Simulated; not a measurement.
# TcRu (P-6m2): comparison of functionals at one structure from a Python script

How far apart do the functionals lie for TcRu (P-6m2) at one structure? Wanted for TcRu (P-6m2): a comparison of functionals at one structure.

Program: the Python package of the program. The levels of theory stand in the script. These are calculated values, not measurements.

### Step 1. The system

The structure is hexagonal, space group P-6m2 (No. 187). The conventional cell has a = 2.725 Å, b = 2.725 Å, c = 4.313 Å, α = 90.00°, β = 90.00°, γ = 120.00°. Tc (site symmetry -6m2) has 6 Ru at 2.67 Å and 6 Tc at 2.72 Å in its first shell of neighbours. Ru (site symmetry -6m2) has 6 Tc at 2.67 Å and 6 Ru at 2.72 Å in its first shell of neighbours.

The script reads tcru.xyz:

```xyz
2
Lattice="2.72486253 0.0 0.0 -1.36243126 2.35980017 0.0 0.0 0.0 4.31289415" Properties=species:S:1:pos:R:3 pbc="T T T"
Tc    0.00000000    0.00000000    0.00000000
Ru   -0.00000001    1.57320012    2.15644707
```

### Step 2. Script

File xc.py:

```python
# -*- coding: utf-8 -*-
"""One structure of TcRu under several functionals."""

import dft as az
import pandas as pd

MESH = (8, 8, 4)
SMEARING_WIDTH = 0.15
SCF_TOL = 1e-07

system = az.Crystal.from_extxyz("tcru.xyz")

calc = system.calculation()
calc = calc.basis(37 * az.Ry)
calc = calc.kpoints(*MESH, center="monkhorst-pack").occupations(az.OccupationsMethod.FERMI_DIRAC, width=SMEARING_WIDTH)
calc = calc.scf(tolerance=SCF_TOL).forces()
calc = calc.stress()

rows = []
for value in ["pbesol", "lda", "blyp"]:
    report = calc.functional(value).run().report
    rows.append((value, report["free_energy_ev"] / len(report["lattice"]["sites"]), report["n_iterations"], sum(report["stress_gpa"][i][i] for i in range(3)) / 3, max(abs(f) for row in report["forces_ev_ang"] for f in row), report["n_kpoints"]))

table = pd.DataFrame(rows, columns=["functional", "F/atom (eV)", "iterations", "P (GPa)", "max component (eV/A)", "k-points"])
print(table.round(5).to_string(index=False))
```

### Step 3. What the engine is handed

The engine receives this input (first run):

```yaml
crystal:
  lattice:
    - [2.72486253, 0.0, 0.0]
    - [-1.36243126, 2.35980017, 0.0]
    - [0.0, 0.0, 4.31289415]
  atoms:
    - { symbol: Tc, position: [0.0, 0.0, 0.0] }
    - { symbol: Ru, position: [0.3333333298526691, 0.6666666694917646, 0.4999999988406857] }
basis:
  ecutwfc: 503.410645550778
kpoints:
  mp_grid:
    grid: [8, 8, 4]
    shift: [0.5, 0.5, 0.5]
hamiltonian:
  xc: pbesol
scf:
  convergence:
    dr2_threshold: 1.0e-07
  occupations:
    method: fermi_dirac
    width: 0.15
output:
  forces: true
  stress: true
```

### Step 4. The run

Run with:

```bash
python xc.py
```

Log:

```text
DeckWarning: crystal.symmetry: narrowed to the stabiliser of the k-point mesh — unitary ops 12 → 4; excluded 8 operations that carry a point of the 8×8×4 mesh (shift [0.5, 0.5, 0.5]) off the mesh (the run samples exactly the mesh kpoints.mp_grid names, as under crystal.symmetry.detect: false, and its converged state has the mesh's symmetry, not the crystal's; ε∞, the Born charges and the force constants of a linear response (`dielectric:` by the response, `phonons.method: dfpt`) are averaged over those of the crystal's operations that the state keeps within a tolerance, where `mesh_tensors`, `unaveraged_element` or `gamma_mean_max_change_ev_ang2` stands beside them; a row that [...]
DeckWarning: output.stress: scf.convergence.dr2_threshold = 1e-7 eV (the SCF's general default) is looser than the 2e-10 eV advised for a printed stress (1e-10 eV for each atom of the cell: 2). What an SCF threshold leaves in a stress goes as its square root, and in the free energy as the threshold itself, and one threshold admits the most on a small cell: of the crystals measured, under no hybrid functional and no lock of the moments, on runs that ended without the residual-converged pass, on stresses that held no estimate of that error, the worst erred by over 100 MPa in a component at 1e-7 eV an atom and by under 5 at 1e-10. Set scf.convergence.dr2_threshold to 2e-10 eV or tighter. The [...]
functional  F/atom (eV)  iterations   P (GPa)  max component (eV/A)  k-points
    pbesol  -5577.17758           9  -4.64027               0.00935        40
       lda  -5519.85961           9 -10.34225               0.00963        40
      blyp  -5651.97847          10  19.13191               0.01502        40
```

(Warnings from the package without file and line, shortened.)

It took 11 s on 1 thread of Arm Neoverse V2, shared host; peak memory 0.43 GiB.

### Step 5. What changed from run to run

The engine's inputs for the other runs:

Run 2, against run 1:

```diff
@@ -16 +16 @@
-  xc: pbesol
+  xc: lda
```

Run 3, against run 1:

```diff
@@ -16 +16 @@
-  xc: pbesol
+  xc: blyp
```

### Step 6. Run by run

One row for each of the 3 runs:

| run | functional | energy (eV/atom) | pressure (GPa) | SCF cycles | CPU time (s) |
| --- | --- | --- | --- | --- | --- |
| 1 | pbesol | -5577.1776 | -4.64 | 9 | 3.5 |
| 2 | lda | -5519.8596 | -10.34 | 9 | 3.3 |
| 3 | blyp | -5651.9785 | 19.13 | 10 | 3.7 |

Energies are free energies F = E - TS of the smeared occupations. Totals under unlike functionals or potentials can't be compared directly.

### Step 7. Results

| quantity | value |
| --- | --- |
| runs compared | 3 |
| pressure at this cell | -10.3 (lda) to 19.1 GPa (blyp) |

From lowest to highest: LDA (-10.3 GPa), PBEsol (-4.6 GPa) and BLYP (19.1 GPa). At a fixed cell a lower pressure usually means a smaller equilibrium volume, so LDA prefers the smallest cell and BLYP the largest. Caveats:
- The run is spin-unpolarised.
- The mesh is modest for a metal, so energies can be off by several to tens of meV an atom and pressures by half a GPa or more; differences at equal mesh fare better.
- The smearing is wide enough that free energy and stress hold a thermal part of the electrons.
- Pressure is positive in compression.
- The structure comes from a database of computed cells and needn't be a stable or known phase.
- Total energies of different functionals can't be compared; pressures, moments and gaps at this one structure can.
